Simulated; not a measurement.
# CH₅InNO radical: a spread of methods and bases, part 2 of 2

Gaussian basis; the settings change from run to run. The steps go on from the part before.

**7. PBE0/def2-TZVPD**

This run has D3(BJ) with three-body dispersion.

Contents of in.yaml:

```yaml
crystal:
  periodic: [false, false, false]
  atoms:
    - {symbol: C, position_ang: [-0.925420, 1.365782, 1.115787]}
    - {symbol: O, position_ang: [-0.027966, 0.460888, 0.548042]}
    - {symbol: In, position_ang: [-0.210704, -0.540338, -1.187460]}
    - {symbol: N, position_ang: [1.495835, -1.666058, -1.512081]}
    - {symbol: H, position_ang: [-1.927627, 0.941264, 1.268224]}
    - {symbol: H, position_ang: [-0.545422, 1.662739, 2.101170]}
    - {symbol: H, position_ang: [-1.038632, 2.282559, 0.520875]}
    - {symbol: H, position_ang: [1.371525, -2.398102, -2.202262]}
    - {symbol: H, position_ang: [1.808421, -2.108734, -0.652285]}
basis:
  gaussian: {orbitals: def2-TZVPD}
magnetization: {spin_polarized: true, initial_magnetization: 1}
hamiltonian: {xc: {name: PBE0}, dispersion: d3bjatm}
```

Launch:

```bash
dft run in.yaml --threads 4 --pin off --events-out ev --progress --plain --max-ram 10444MiB
```

Log:

```text
Functional definition: PBE0
  name "PBE0"
  cite "Adamo & Barone, J. Chem. Phys. 110, 6158 (1999) doi:10.1063/1.478522"
  cite "Perdew, Burke & Ernzerhof, Phys. Rev. Lett. 77, 3865 (1996) doi:10.1103/PhysRevLett.77.3865"
  parent pbe
  parameter a = 0.25
  parameter kappa = 0.804
  parameter beta = 0.06672455060314922
  exchange = (1 - a)*pbe_x(kappa = kappa, mu = beta*pi^2/3) + a*exact_x
  correlation = pbe_c(beta = beta)
1305 factors; their error is unknown
mean field evaluation 1: about -9810.2418 eV, gradient 6.2e1 eV
mean field evaluation 2: about -9715.4803 eV, gradient 1.4e2 eV
mean field evaluation 4: about -9824.3199 eV, gradient 1.9e1 eV
mean field evaluation 8: about -9825.6744 eV, gradient 1.2e-1 eV
mean field evaluation 16: about -9825.7137 eV, gradient 4.5e-3 eV
mean field -9825.71369655 eV, -361.0883182403 hartree, gradient 2.7e-5 eV, S^2 0.756806; 0 other end points of the search recorded, 0 dependent functions left out
reference -9825.71374686 eV, -361.0883200890 hartree; 24, 23 occupied and 191, 192 virtual orbitals, 1305 factors
Total energy: -9825.84302931 eV, -361.0930711315 hartree
```

Wall time 3.9 s (4 threads of Arm Neoverse V2, shared host); peak memory 0.68 GiB.

⟨S²⟩ 0.757.

**8. SPW92/def2-mTZVP**

Options: restricted open-shell orbitals, atoms shaken by 0.03 Å, high accuracy.

Contents of in.yaml:

```yaml
crystal:
  periodic: [false, false, false]
  atoms:
    - {symbol: C, position_ang: [-0.931394, 1.386959, 1.188132]}
    - {symbol: O, position_ang: [0.008582, 0.434860, 0.565655]}
    - {symbol: In, position_ang: [-0.241276, -0.539832, -1.196202]}
    - {symbol: N, position_ang: [1.547377, -1.620428, -1.465726]}
    - {symbol: H, position_ang: [-1.933160, 0.992964, 1.292716]}
    - {symbol: H, position_ang: [-0.569647, 1.682252, 2.157643]}
    - {symbol: H, position_ang: [-1.038988, 2.257433, 0.566893]}
    - {symbol: H, position_ang: [1.360438, -2.432443, -2.272046]}
    - {symbol: H, position_ang: [1.859553, -2.114569, -0.639702]}
basis:
  gaussian: {orbitals: def2-mTZVP}
magnetization: {spin_polarized: false, initial_magnetization: 1}
hamiltonian: {xc: {name: SPW92}}
accuracy: high
output: {forces: true}
```

Same command.

Log:

```text
Functional definition: SPW92
  name "SPW92"
  cite "Dirac, Proc. Camb. Phil. Soc. 26, 376 (1930) doi:10.1017/S0305004100016108"
  cite "Slater, Phys. Rev. 81, 385 (1951) doi:10.1103/PhysRev.81.385"
  cite "Perdew & Wang, Phys. Rev. B 45, 13244 (1992) doi:10.1103/PhysRevB.45.13244"
  exchange = slater_x
  correlation = pw_c
2393 factors; integrals over basis functions are off by at most 1.4e-8 eV
mean field evaluation 1: about -9761.1322 eV, gradient 1.0e2 eV
mean field evaluation 2: about -9761.1249 eV, gradient 1.0e2 eV
mean field evaluation 4: about -9774.0985 eV, gradient 6.8e1 eV
mean field evaluation 8: about -9783.9854 eV, gradient 2.7e0 eV
mean field evaluation 16: about -9784.0118 eV, gradient 4.8e-3 eV
mean field evaluation 32: about -9782.1933 eV, gradient 5.0e0 eV
mean field evaluation 64: about -9782.2544 eV, gradient 3.1e0 eV
mean field -9784.01179668 eV, -359.5558016866 hartree, gradient 6.2e-8 eV, S^2 0.750000; 4 other end points of the search recorded, 0 dependent functions left out
the calculation of the forces begins
reference -9784.01180195 eV, -359.5558018804 hartree; 24, 23 occupied and 89, 90 virtual orbitals, 2393 factors
Total energy: -9784.01180195 eV, -359.5558018804 hartree
Atom 0 at    -0.931394     1.386959     1.188132 Å, force     1.270052    -1.708956    -1.578098 eV/Å
Atom 1 at     0.008582     0.434860     0.565655 Å, force    -1.308703     1.275498     1.037935 eV/Å
Atom 2 at    -0.241276    -0.539832    -1.196202 Å, force     0.264856    -0.092362     0.192076 eV/Å
Atom 3 at     1.547377    -1.620428    -1.465726 Å, force    -1.022031    -1.838849    -3.331379 eV/Å
Atom 4 at    -1.933160     0.992964     1.292716 Å, force    -0.615457    -0.605460     0.204106 eV/Å
Atom 5 at    -0.569647     1.682252     2.157643 Å, force     0.493576     0.097249     0.745663 eV/Å
Atom 6 at    -1.038988     2.257433     0.566893 Å, force     0.128373     0.933092    -0.491391 eV/Å
Atom 7 at     1.360438    -2.432443    -2.272046 Å, force     0.651059     2.391796     2.472672 eV/Å
Atom 8 at     1.859553    -2.114569    -0.639702 Å, force     0.138274    -0.452007     0.748415 eV/Å
Dipole moment:    -0.351735    -0.184908    -0.111694 e Å
```

Wall time 3.9 s (4 threads of Arm Neoverse V2, shared host).

Largest force 3.940 eV/Å, dipole 1.98 D.

**9. CCSD(T)/def2-SVPD**

Set apart from the defaults: density fitting with def2-universal-jkfit, 4 DIIS vectors.

Contents of in.yaml:

```yaml
crystal:
  periodic: [false, false, false]
  atoms:
    - {symbol: C, position_ang: [-0.925420, 1.365782, 1.115787]}
    - {symbol: O, position_ang: [-0.027966, 0.460888, 0.548042]}
    - {symbol: In, position_ang: [-0.210704, -0.540338, -1.187460]}
    - {symbol: N, position_ang: [1.495835, -1.666058, -1.512081]}
    - {symbol: H, position_ang: [-1.927627, 0.941264, 1.268224]}
    - {symbol: H, position_ang: [-0.545422, 1.662739, 2.101170]}
    - {symbol: H, position_ang: [-1.038632, 2.282559, 0.520875]}
    - {symbol: H, position_ang: [1.371525, -2.398102, -2.202262]}
    - {symbol: H, position_ang: [1.808421, -2.108734, -0.652285]}
basis:
  gaussian: {orbitals: def2-SVPD, fitting: {mean_field: def2-universal-jkfit}}
magnetization: {spin_polarized: true, initial_magnetization: 1}
hamiltonian: {xc: {name: HF}}
correlation: {method: ccsd_t, diis_vectors: 4}
```

Same command.

Log:

```text
Functional definition: HF
  name "HF"
  cite "Fock, Z. Phys. 61, 126 (1930) doi:10.1007/BF01340294"
  parent pbe
  exchange = exact_x
  correlation = 0
537 factors; integrals over basis functions are off by at most 2.5e-1 eV
mean field evaluation 1: about -9767.8038 eV, gradient 3.4e1 eV
mean field evaluation 2: about -9770.5499 eV, gradient 2.6e1 eV
mean field evaluation 4: about -9773.2729 eV, gradient 1.4e0 eV
mean field evaluation 8: about -9773.3003 eV, gradient 2.7e-6 eV
mean field evaluation 16: about -9770.4149 eV, gradient 5.0e0 eV
mean field evaluation 32: about -9770.9578 eV, gradient 9.2e-1 eV
mean field evaluation 64: about -9767.5103 eV, gradient 2.4e1 eV
mean field -9773.30025783 eV, -359.1621598944 hartree, gradient 2.7e-6 eV, S^2 0.766852; 1 other end points of the search recorded, 0 dependent functions left out
determinant -9773.30025783 eV, -359.1621598944 hartree, with singles and doubles -9790.93652852 eV, -359.8102808879 hartree
determinant -9770.88831869 eV, -359.0735227657 hartree, with singles and doubles -9788.06907895 eV, -359.7049040598 hartree
7 core orbitals not correlated: weight in the atoms' cores, before any rotation towards them, 1.000 or more for the frozen orbitals, at most 0.000 for the correlated occupied ones
reference -9773.30025783 eV, -359.1621598944 hartree; 17, 16 occupied and 111, 112 virtual orbitals, 537 factors
second order -16.76382595 eV of doubles, -0.00000000 eV of singles
cycle   1  -17.60197609 eV  change   -4.3e-1 eV  update   2.8e-2
cycle   2  -17.62811826 eV  change   -2.6e-2 eV  update   7.5e-3
cycle   3  -17.62884380 eV  change   -7.3e-4 eV  update   4.8e-3
cycle   4  -17.63098520 eV  change   -2.1e-3 eV  update   1.9e-3
cycle   5  -17.63134713 eV  change   -3.6e-4 eV  update   1.1e-3
cycle   6  -17.63174534 eV  change   -4.0e-4 eV  update   5.4e-4
cycle   7  -17.63191576 eV  change   -1.7e-4 eV  update   2.8e-4
cycle   8  -17.63198538 eV  change   -7.0e-5 eV  update   1.3e-4
cycle   9  -17.63200747 eV  change   -2.2e-5 eV  update   6.5e-5
cycle  10  -17.63200568 eV  change    1.8e-6 eV  update   3.3e-5
perturbative correction -0.61974658 eV, -0.0227752668 hartree
Total energy: -9791.55201010 eV, -359.8328994187 hartree
```

Wall time 53 s (4 threads of Arm Neoverse V2, shared host); peak memory 1.9 GiB.

⟨S²⟩ 0.767, T1 0.019.

**10. r2SCANh/def2-SVP**

Set apart from the defaults: density fitting with def2-universal-jkfit, D3(BJ) dispersion.

Edit in.yaml of step 9 so:

```diff
@@ -13,5 +13,5 @@
 basis:
-  gaussian: {orbitals: def2-SVPD, fitting: {mean_field: def2-universal-jkfit}}
+  gaussian: {orbitals: def2-SVP, fitting: {mean_field: def2-universal-jkfit}}
 magnetization: {spin_polarized: true, initial_magnetization: 1}
-hamiltonian: {xc: {name: HF}}
-correlation: {method: ccsd_t, diis_vectors: 4}
+hamiltonian: {xc: {name: r2SCANh}, dispersion: d3bj}
+output: {forces: true}
```

The command is unchanged.

Log:

```text
Warning: the engine holds no damping parameters fitted to this dispersion correction and functional, so the run takes those fitted to r2scanh beside the three-body term, which d3bj leaves out (hamiltonian.dispersion, under Limitations)
Functional definition: r2SCANh
  name "r2SCANh"
  cite "Bursch, Neugebauer, Ehlert & Grimme, J. Chem. Phys. 156, 134105 (2022) doi:10.1063/5.0086040"
  cite "Furness, Kaplan, Ning, Perdew & Sun, J. Phys. Chem. Lett. 11, 8208 (2020) doi:10.1021/acs.jpclett.0c02405"
  cite "Furness, Kaplan, Ning, Perdew & Sun, J. Phys. Chem. Lett. 11, 9248 (2020) doi:10.1021/acs.jpclett.0c03077"
  parent r2scan
  parameter a = 0.1
  parameter k0 = 0.174
  parameter k1 = 0.065
  parameter a1 = 4.9479
  exchange = (1 - a)*r2scan_x(k0 = k0, k1 = k1, a1 = a1) + a*exact_x
  correlation = r2scan_c
537 factors; integrals over basis functions are off by at most 2.5e-1 eV
mean field evaluation 1: about -9810.5497 eV, gradient 5.4e1 eV
mean field evaluation 2: about -9734.3341 eV, gradient 1.2e2 eV
mean field evaluation 4: about -9822.9458 eV, gradient 1.5e1 eV
mean field evaluation 8: about -9823.8078 eV, gradient 1.4e-1 eV
mean field evaluation 16: about -9823.8151 eV, gradient 2.9e-4 eV
mean field -9823.81508835 eV, -361.0185456758 hartree, gradient 3.0e-5 eV, S^2 0.758655; 0 other end points of the search recorded, 0 dependent functions left out
the calculation of the forces begins
reference -9823.81510550 eV, -361.0185463060 hartree; 24, 23 occupied and 69, 70 virtual orbitals, 537 factors
Total energy: -9823.85795350 eV, -361.0201209411 hartree
Atom 0 at    -0.925420     1.365782     1.115787 Å, force     0.287939    -0.276342    -0.167636 eV/Å
Atom 1 at    -0.027966     0.460888     0.548042 Å, force    -0.012287     0.175585     0.248213 eV/Å
Atom 2 at    -0.210704    -0.540338    -1.187460 Å, force    -0.252916    -0.022521    -0.256793 eV/Å
Atom 3 at     1.495835    -1.666058    -1.512081 Å, force     0.120265     0.186771    -0.041540 eV/Å
Atom 4 at    -1.927627     0.941264     1.268224 Å, force    -0.245811    -0.061460     0.062751 eV/Å
Atom 5 at    -0.545422     1.662739     2.101170 Å, force     0.050627     0.093073     0.224095 eV/Å
Atom 6 at    -1.038632     2.282559     0.520875 Å, force    -0.048980     0.234111    -0.098012 eV/Å
Atom 7 at     1.371525    -2.398102    -2.202262 Å, force     0.012964    -0.191548    -0.148743 eV/Å
Atom 8 at     1.808421    -2.108734    -0.652285 Å, force     0.088199    -0.137670     0.177666 eV/Å
Dipole moment:    -0.274677    -0.236505    -0.161292 e Å
```

Wall time 2.4 s (4 threads of Arm Neoverse V2, shared host).

Largest force 0.433 eV/Å, dipole 1.91 D, ⟨S²⟩ 0.759.

**11. The runs in one table**

```
              level  charge  multiplicity               geometry  functions  energy (eV)   time
    wPBEh/def2-TZVP       0             2                relaxed        173    -9826.044  3.3 s
B2PLYP/x2c-TZVPPall       1             1                relaxed        223  -164663.805   14 s
 wB97X-V/def2-TZVPD       0             2  relaxed, point charge        215    -9828.662   13 s
  wPBEh/def2-mTZVPP       0             2                relaxed        128    -9825.789    3 s
   SPW92/def2-TZVPP       0             2                relaxed        213    -9785.066  1.6 s
    PBE0/def2-TZVPD       0             2                relaxed        215    -9825.843  3.9 s
   SPW92/def2-mTZVP       0             2                 shaken        113    -9784.012  3.9 s
  CCSD(T)/def2-SVPD       0             2                relaxed        135    -9791.552   53 s
   r2SCANh/def2-SVP       0             2                relaxed         93    -9823.858  2.4 s
```

**12. Results**

This closing draws on all 2 parts.

```
                                         quantity                    value
                                             runs                        9
                                         quickest  SPW92/def2-TZVPP, 1.6 s
                                          slowest  CCSD(T)/def2-SVPD, 53 s
spread of total energies, same state and geometry                  41.0 eV
                  dipole, same state and geometry           1.91 to 2.06 D
```

In words: CCSD(T)/def2-SVPD took 33 times as long as SPW92/def2-TZVPP. The jobs differ in tasks and options as well as level. The totals spread over 41 eV; they can't be compared across methods or bases. 
